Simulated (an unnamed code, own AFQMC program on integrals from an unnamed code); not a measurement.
# ZrS (singlet): quantum Monte Carlo beside coupled cluster, def2-SVP, part 2 of 3

unnamed code, Gaussian basis, and an in-house AFQMC program on its integrals; all values are calculated; def2-SVP, frozen cores. The steps go on from the part before.

**12. CCSD(T) on RHF**

File in.yaml:

```yaml
crystal:
  periodic: [false, false, false]
  atoms:
    - {symbol: Zr, position_ang: [0.000000, 0.000000, 0.000000]}
    - {symbol: S, position_ang: [0.000000, 0.000000, 2.182917]}
basis:
  gaussian: {orbitals: "def2-QZVPP.json"}
magnetization: {spin_polarized: false}
correlation: {method: ccsd_t, electrons: outside_noble_gas}
```

On the command line:

```
$ dft run in.yaml --threads 1 --pin off --events-out ev --progress --plain --max-ram 24576MiB --backend cuda --devices 0, --max-vram 18GiB
```

Log, cut to the lines that bear on the results:

```text
Functional definition: HF
  name "HF"
  cite "Fock, Z. Phys. 61, 126 (1930) doi:10.1007/BF01340294"
  parent pbe
[...]
927 factors; integrals over basis functions are off by at most 8.8e-4 eV
[...]
mean field -12083.15835153 eV, -444.0478791600 hartree, gradient 3.8e-6 eV, S^2 0.000000; 4 other end points of the search recorded, 0 dependent functions left out; unrestricted orbitals would lower it
[...]
reference -12083.15835153 eV, -444.0478791600 hartree; 5, 5 occupied and 137, 137 virtual orbitals, 927 factors
second order -8.03605215 eV of doubles, -0.00000000 eV of singles
cycle   1  -8.13430355 eV  change   -4.7e-1 eV  update   3.9e-2
[...]
cycle  14  -8.20779606 eV  change    1.7e-6 eV  update   8.1e-6
perturbative correction -0.74841466 eV, -0.0275037313 hartree
Total energy: -12092.11456226 eV, -444.3770138332 hartree
```

It took 10 s on 1 × NVIDIA H100 80GB HBM3 with 1 thread of AMD EPYC 7R13 (Zen 3), shared host.

From the report: correlation -8.9562 eV; T1 0.036; largest double amplitude 0.12.

**13. PBE (unrestricted)**

File in.yaml:

```yaml
crystal:
  periodic: [false, false, false]
  atoms:
    - {symbol: Zr, position_ang: [0.000000, 0.000000, 0.000000]}
    - {symbol: S, position_ang: [0.000000, 0.000000, 2.182917]}
basis:
  gaussian: {orbitals: def2-TZVP}
magnetization: {spin_polarized: true, initial_magnetization: 0}
hamiltonian: {xc: {name: PBE}}
output: {orbitals: {seedname: orbitals}}
```

On the command line:

```
$ dft run in.yaml --threads 1 --pin off --events-out ev --progress --plain --max-ram 8192MiB --backend cpu
```

Log, cut to the lines that bear on the results:

```text
Functional definition: PBE
  name "PBE"
  cite "Perdew, Burke & Ernzerhof, Phys. Rev. Lett. 77, 3865 (1996) doi:10.1103/PhysRevLett.77.3865"
  parent pbe
[...]
582 factors; their error is unknown
[...]
mean field -12110.94561769 eV, -445.0690423565 hartree, gradient 1.3e-5 eV, S^2 0.784809; 10 other end points of the search recorded, 0 dependent functions left out
reference -12110.94565185 eV, -445.0690436117 hartree; 14, 14 occupied and 63, 63 virtual orbitals, 582 factors
Total energy: -12110.94565185 eV, -445.0690436117 hartree
```

Run time: 16 s. Hardware: 1 thread of AMD EPYC 7R13 (Zen 3), shared host.

From the report: ⟨S²⟩ of the determinant 0.785 (pure singlet: 0.00). The determinant is far from a pure spin state, so its energy mixes those of several spin states (harmless only where they are near-degenerate, as at dissociation).

**14. r2SCAN (unrestricted)**

Edit in.yaml of step 13 so:

```diff
@@ -8,3 +8,2 @@
 magnetization: {spin_polarized: true, initial_magnetization: 0}
-hamiltonian: {xc: {name: PBE}}
-output: {orbitals: {seedname: orbitals}}
+hamiltonian: {xc: {name: r2SCAN}}
```

Same command.

Log, cut to the lines that bear on the results:

```text
Functional definition: r2SCAN
  name "r2SCAN"
  cite "Furness, Kaplan, Ning, Perdew & Sun, J. Phys. Chem. Lett. 11, 8208 (2020) doi:10.1021/acs.jpclett.0c02405"
  cite "Furness, Kaplan, Ning, Perdew & Sun, J. Phys. Chem. Lett. 11, 9248 (2020) doi:10.1021/acs.jpclett.0c03077"
  parent r2scan
[...]
582 factors; their error is unknown
[...]
mean field -12114.97911571 eV, -445.2172706744 hartree, gradient 1.7e-5 eV, S^2 0.892948; 12 other end points of the search recorded, 0 dependent functions left out
reference -12114.97913983 eV, -445.2172715609 hartree; 14, 14 occupied and 63, 63 virtual orbitals, 582 factors
Total energy: -12114.97913983 eV, -445.2172715609 hartree
```

Run time: 36 s. Hardware: 1 thread of AMD EPYC 7R13 (Zen 3), shared host.

From the report: ⟨S²⟩ of the determinant 0.893 (pure singlet: 0.00). The determinant is far from a pure spin state, so its energy mixes those of several spin states (harmless only where they are near-degenerate, as at dissociation).

**15. PBE0 (unrestricted)**

Edit in.yaml of step 14 so:

```diff
@@ -8,2 +8,3 @@
 magnetization: {spin_polarized: true, initial_magnetization: 0}
-hamiltonian: {xc: {name: r2SCAN}}
+hamiltonian: {xc: {name: PBE0}}
+output: {orbitals: {seedname: orbitals}}
```

The command is unchanged.

Log, cut to the lines that bear on the results:

```text
Functional definition: PBE0
  name "PBE0"
  cite "Adamo & Barone, J. Chem. Phys. 110, 6158 (1999) doi:10.1063/1.478522"
  cite "Perdew, Burke & Ernzerhof, Phys. Rev. Lett. 77, 3865 (1996) doi:10.1103/PhysRevLett.77.3865"
  parent pbe
[...]
670 factors; their error is unknown
[...]
mean field -12110.91793027 eV, -445.0680248624 hartree, gradient 4.9e-5 eV, S^2 0.821013; 7 other end points of the search recorded, 0 dependent functions left out
reference -12110.91795598 eV, -445.0680258072 hartree; 14, 14 occupied and 63, 63 virtual orbitals, 670 factors
Total energy: -12110.91795598 eV, -445.0680258072 hartree
```

Run time: 7 s. Hardware: 1 thread of AMD EPYC 7R13 (Zen 3), shared host.

From the report: ⟨S²⟩ of the determinant 0.821 (pure singlet: 0.00). The determinant is far from a pure spin state, so its energy mixes those of several spin states (harmless only where they are near-degenerate, as at dissociation).

**16. B3LYP (unrestricted)**

Edit in.yaml of step 15 so:

```diff
@@ -8,3 +8,2 @@
 magnetization: {spin_polarized: true, initial_magnetization: 0}
-hamiltonian: {xc: {name: PBE0}}
-output: {orbitals: {seedname: orbitals}}
+hamiltonian: {xc: {name: B3LYP}}
```

Same command.

Log, cut to the lines that bear on the results:

```text
Functional definition: B3LYP
  name "B3LYP"
  cite "Stephens, Devlin, Chabalowski & Frisch, J. Phys. Chem. 98, 11623 (1994) doi:10.1021/j100096a001"
  cite "Becke, Phys. Rev. A 38, 3098 (1988) doi:10.1103/PhysRevA.38.3098"
  cite "Lee, Yang & Parr, Phys. Rev. B 37, 785 (1988) doi:10.1103/PhysRevB.37.785"
  cite "Vosko, Wilk & Nusair, Can. J. Phys. 58, 1200 (1980) doi:10.1139/p80-159"
[...]
626 factors; their error is unknown
[...]
mean field -12116.01270375 eV, -445.2552543344 hartree, gradient 1.8e-5 eV, S^2 0.751064; 7 other end points of the search recorded, 0 dependent functions left out
reference -12116.01288656 eV, -445.2552610525 hartree; 14, 14 occupied and 63, 63 virtual orbitals, 626 factors
Total energy: -12116.01288656 eV, -445.2552610525 hartree
```

Run time: 6.5 s. Hardware: 1 thread of AMD EPYC 7R13 (Zen 3), shared host.

From the report: ⟨S²⟩ of the determinant 0.751 (pure singlet: 0.00). The determinant is far from a pure spin state, so its energy mixes those of several spin states (harmless only where they are near-degenerate, as at dissociation).

**17. wB97M-V (unrestricted)**

Edit in.yaml of step 16 so:

```diff
@@ -8,2 +8,3 @@
 magnetization: {spin_polarized: true, initial_magnetization: 0}
-hamiltonian: {xc: {name: B3LYP}}
+hamiltonian: {xc: {name: wB97M-V}}
+output: {orbitals: {seedname: orbitals}}
```

Launched as before.

Log, cut to the lines that bear on the results:

```text
Functional definition: wB97M-V
  name "wB97M-V"
  cite "Mardirossian & Head-Gordon, J. Chem. Phys. 144, 214110 (2016) doi:10.1063/1.4952647"
  cite "Becke, J. Chem. Phys. 107, 8554 (1997) doi:10.1063/1.475007"
  cite "Vydrov & Van Voorhis, J. Chem. Phys. 133, 244103 (2010) doi:10.1063/1.3521275"
  # Of w^i u^j: cxij and so on, Table III.
[...]
  gx(w, u) = 1 - cx + cx01*u + cx10*w
[...]
      + integral(e_c_pw_mod_opposite_spin*gos(b97_w_opposite, b97_u_opposite)) + vv10(b, c)
616 factors; their error is unknown
140 factors; integrals over basis functions are off by at most 6.2e-5 eV
[...]
mean field -12112.04934996 eV, -445.1096037691 hartree, gradient 1.6e-5 eV, S^2 0.552334; 7 other end points of the search recorded, 0 dependent functions left out
reference -12112.04938942 eV, -445.1096052192 hartree; 14, 14 occupied and 63, 63 virtual orbitals, 616 factors
Total energy: -12112.04938942 eV, -445.1096052192 hartree
```

Run time: 34 s. Hardware: 1 thread of AMD EPYC 7R13 (Zen 3), shared host.

From the report: ⟨S²⟩ of the determinant 0.552 (pure singlet: 0.00). The determinant is far from a pure spin state, so its energy mixes those of several spin states (harmless only where they are near-degenerate, as at dissociation).

**18. B2PLYP (unrestricted)**

Edit in.yaml of step 17 so:

```diff
@@ -8,3 +8,3 @@
 magnetization: {spin_polarized: true, initial_magnetization: 0}
-hamiltonian: {xc: {name: wB97M-V}}
-output: {orbitals: {seedname: orbitals}}
+hamiltonian: {xc: {name: B2PLYP}}
+correlation: {electrons: outside_noble_gas}
```

Launched as before.

Log, cut to the lines that bear on the results:

```text
Functional definition: B2PLYP
  name "B2PLYP"
  cite "Grimme, J. Chem. Phys. 124, 034108 (2006) doi:10.1063/1.2148954"
  cite "Becke, Phys. Rev. A 38, 3098 (1988) doi:10.1103/PhysRevA.38.3098"
  cite "Lee, Yang & Parr, Phys. Rev. B 37, 785 (1988) doi:10.1103/PhysRevB.37.785"
[...]
588 factors; integrals over basis functions are off by at most 5.6e-4 eV
[...]
mean field -12104.88200341 eV, -444.8462086415 hartree, gradient 4.4e-6 eV, S^2 0.818646; 11 other end points of the search recorded, 0 dependent functions left out
9 core orbitals not correlated: weight in the atoms' cores, before any rotation towards them, 0.995 or more for the frozen orbitals, at most 0.004 for the correlated occupied ones
reference -12104.88211866 eV, -444.8462128771 hartree; 5, 5 occupied and 63, 63 virtual orbitals, 588 factors
second order -9.13012305 eV of doubles, -0.00000000 eV of singles
Total energy: -12107.34725189 eV, -444.9368048521 hartree
```

Wall time 16 s (1 thread of AMD EPYC 7R13 (Zen 3), shared host).

From the report: ⟨S²⟩ of the determinant 0.819 (pure singlet: 0.00). The determinant is far from a pure spin state, so its energy mixes those of several spin states (harmless only where they are near-degenerate, as at dissociation).

**19. Phaseless AFQMC, CISD trial on RHF**

It reads the integrals that the CCSD(T) run on this determinant wrote.

On the command line:

```
$ afqmc ham --method phaseless --trial cisd --walkers 4000 --populations 20 --least-time 60 --time-step 0.005 --steps-per-block 50 --equilibration-blocks 40 --max-blocks 4000 --target-error 0.00019 --factor-cut 1e-05 --seed 5266 --release-times 0.24,0.6,1.2,2,3,4.2 --release-step 0.04 --release-every 3 --taylor-order 6
```

Log:

```text
orbitals 40  electrons 5 5  factors 327 of 488
reference energy -443.88670860 Eh
CCSD correlation -0.23064342 Eh in 16 cycles, weight of the determinant in the CISD state 0.8041
energy of the start -444.117356 Eh
 block  time / (1/Eh)  mean weight  energy / Eh
     1     0.250  0.9999  -444.114743
     2     0.500  1.0000  -444.117057
     3     0.750  0.9999  -444.119914
     4     1.000  1.0000  -444.122884
     5     1.250  1.0001  -444.124893
     6     1.500  1.0000  -444.126971
     7     1.750  0.9998  -444.128183
     8     2.000  0.9998  -444.130183
     9     2.250  1.0003  -444.130684
    10     2.500  1.0000  -444.131618
    11     2.750  0.9999  -444.132401
    16     4.000  1.0001  -444.133977
    21     5.250  1.0000  -444.136485
    26     6.500  0.9999  -444.135203
    31     7.750  1.0001  -444.136106
    36     9.000  1.0001  -444.136340
    41    10.250  1.0000  -444.138564
    46    11.500  1.0002  -444.135398
    51    12.750  0.9998  -444.134819
    56    14.000  1.0000  -444.137270
    61    15.250  1.0003  -444.137056
    66    16.500  0.9998  -444.134905
    71    17.750  1.0000  -444.136769
    76    19.000  1.0003  -444.137869
    81    20.250  1.0004  -444.135267
    86    21.500  0.9999  -444.136002
    91    22.750  1.0000  -444.136007
    96    24.000  1.0002  -444.135851
   101    25.250  1.0002  -444.135789
   106    26.500  1.0001  -444.135465
   111    27.750  1.0001  -444.134410
   116    29.000  1.0000  -444.133509
   121    30.250  1.0003  -444.136529
   126    31.500  0.9998  -444.135689
   131    32.750  1.0001  -444.135150
   136    34.000  1.0000  -444.133990
   141    35.250  0.9998  -444.134375
   146    36.500  1.0001  -444.138639
   151    37.750  0.9997  -444.135775
   156    39.000  1.0001  -444.136169
   161    40.250  1.0000  -444.135108
   166    41.500  1.0000  -444.133334
   171    42.750  1.0001  -444.135624
   176    44.000  0.9999  -444.136423
   181    45.250  1.0001  -444.134497
   186    46.500  1.0004  -444.136776
   191    47.750  1.0000  -444.135812
   196    49.000  0.9999  -444.132583
   201    50.250  1.0002  -444.134809
   206    51.500  1.0000  -444.135359
   211    52.750  0.9998  -444.135784
   216    54.000  0.9997  -444.133303
error from the spread of 20 populations
released: time / (1/Eh)  energy / Eh  error  mean overlap
  0.24  -444.135845  0.000229  1.0005
  0.60  -444.136353  0.000203  0.9994
  1.20  -444.136855  0.000154  0.9950
  2.00  -444.137294  0.000305  0.9937
  3.00  -444.137621  0.000458  0.9954
  4.20  -444.139017  0.000887  0.9905
energy -444.135520 +/- 0.000227 Eh
```

Hardware: 1 × NVIDIA H100 80GB HBM3 with 2 threads of AMD EPYC 7R13 (Zen 3), shared host.

Energy -12085.5432 ± 0.0062 eV. Caveats: constraint bias not in the error.

**20. Free-projection AFQMC, CID trial on RHF (settings varied)**

It reads the integrals that the CCSD(T) run on this determinant wrote.

On the command line:

```
$ afqmc ham --method free --trial cid --walkers 20 --time-step 0.08 --max-blocks 60 --target-error 0.00076 --factor-cut 1e-05 --seed 1470 --times 0.0,0.16,0.4,0.8,1.2 --taylor-order 4
```

Log:

```text
orbitals 40  electrons 5 5  factors 327 of 488
reference energy -443.88670860 Eh
CCSD correlation -0.23064342 Eh in 16 cycles, weight of the determinant in the CISD state 0.8041
repeat  energy at the last time / Eh  error
    10  -444.128750  0.001987
    20  -444.131448  0.001995
    30  -444.133622  0.001638
    40  -444.134549  0.001404
    50  -444.135239  0.001372
    60  -444.135116  0.001227
time / (1/Eh)  energy / Eh  error  mean overlap
  0.00  -444.117982  0.000666  1.2084
  0.16  -444.123420  0.000902  1.2113
  0.40  -444.127949  0.000824  1.2361
  0.80  -444.133230  0.001166  1.2287
  1.20  -444.135116  0.001227  1.2601
energy -444.135116 +/- 0.001227 Eh
```

Energy -12085.5322 ± 0.0334 eV. Caveats: remainder of the start not in the error; error above the target.

**21. UHF**

File in.yaml:

```yaml
crystal:
  periodic: [false, false, false]
  atoms:
    - {symbol: Zr, position_ang: [0.000000, 0.000000, 0.000000]}
    - {symbol: S, position_ang: [0.000000, 0.000000, 2.182917]}
basis:
  gaussian: {orbitals: def2-SVP}
magnetization: {spin_polarized: true, initial_magnetization: 0}
hamiltonian: {xc: hf}
output: {orbitals: {seedname: orbitals}}
```

On the command line:

```
$ dft run in.yaml --threads 1 --pin off --events-out ev --progress --plain --max-ram 24576MiB --backend cuda --devices 0, --max-vram 18GiB
```

Log, cut to the lines that bear on the results:

```text
Functional definition: HF
  name "HF"
  cite "Fock, Z. Phys. 61, 126 (1930) doi:10.1007/BF01340294"
  parent pbe
[...]
488 factors; integrals over basis functions are off by at most 1.1e-3 eV
[...]
mean field -12079.24723301 eV, -443.9041482052 hartree, gradient 7.0e-6 eV, S^2 0.907743; 8 other end points of the search recorded, 0 dependent functions left out
reference -12079.24723301 eV, -443.9041482052 hartree; 14, 14 occupied and 35, 35 virtual orbitals, 488 factors
Total energy: -12079.24723301 eV, -443.9041482052 hartree
```

It took 9.5 s on 1 × NVIDIA H100 80GB HBM3 with 1 thread of AMD EPYC 7R13 (Zen 3), shared host.

From the report: ⟨S²⟩ of the determinant 0.908 (pure singlet: 0.00). The determinant is far from a pure spin state, so its energy mixes those of several spin states (harmless only where they are near-degenerate, as at dissociation).

(Part 2 of 3 ends here.)
